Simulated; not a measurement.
# SiW3: the cost of one run

Computed with an electronic-structure code (DFT PBE, scalar-relativistic, plane waves, PAW, unless a step's input says otherwise).

1 further run of the same task is left out (set aside as unsound or not needed). Runs told in other sessions of the task aren't counted.

## Step 1: The system as given

The structure is cubic, space group Im-3m (No. 229). Conventional cell: a = 5.208 Å, b = 5.208 Å, c = 5.208 Å, α = 90.00°, β = 90.00°, γ = 90.00°. Around Si (site symmetry m-3m) lie 6 W at 2.60 Å. Around W (site symmetry 4/mmm) lie 2 Si at 2.60 Å and 4 W at 2.60 Å.

Coordinates:

```xyz
4
Lattice="-2.6038 2.6038 2.6038 2.6038 -2.6038 2.6038 2.6038 2.6038 -2.6038" Properties=species:S:1:pos:R:3 pbc="T T T"
Si    0.0000    0.0000    0.0000
W     0.0000    0.0000    2.6038
W     0.0000    2.6038    0.0000
W     2.6038    0.0000    0.0000
```

It goes back to an entry of the Materials Project, which need not be the stable form.

It is the result of an earlier relaxation at this level (volume 17.65 Å³/atom; gap on the mesh: none (metal)).

## Step 2: Zero of energy

Reference values: F = -31784.9044 eV; pressure 0.02 GPa; largest force 0.000 eV/Å; gap on the mesh none (metal). It was computed beforehand with the settings of the runs below.

## Step 3: Setting up random displacements

All atoms are moved at random with no net shift, in some cells together with a random strain.

## Step 4: At rms move = 0.120 Å

File input.yaml:

```yaml
crystal:
  lattice:
    - [-2.6314865896, 2.5862409928, 2.5870810942]
    - [2.6159718722, -2.6372659684, 2.6225913525]
    - [2.6036026769, 2.6093820558, -2.6381060699]
  atoms:
    - { symbol: Si, position: [0.0055671274, 0.0063451913, 0.001720724] }
    - { symbol: W, position: [0.5253985455, 0.5066320979, 0.0168947065] }
    - { symbol: W, position: [0.4849587844, -0.0309789, 0.4619510357] }
    - { symbol: W, position: [-0.0159244573, 0.5180016108, 0.5194335338] }
basis:
  ecutwfc: 420
kpoints:
  mp_grid: { grid: [14, 14, 14] }
hamiltonian:
  xc: pbe
scf:
  occupations: { method: gaussian, width: 0.15 }
output:
  forces: true
  stress: true
  eigenvalues: true
```

Run with:

```
dft run input.yaml --threads 2 --pin off --max-ram 5120MiB --backend cpu --events-out ev --progress --plain --runs-dir out
```

Q: Estimate wall time and peak memory on 2 threads of Arm Neoverse V2, shared host.

About 82 s, with a peak of 2 GiB.
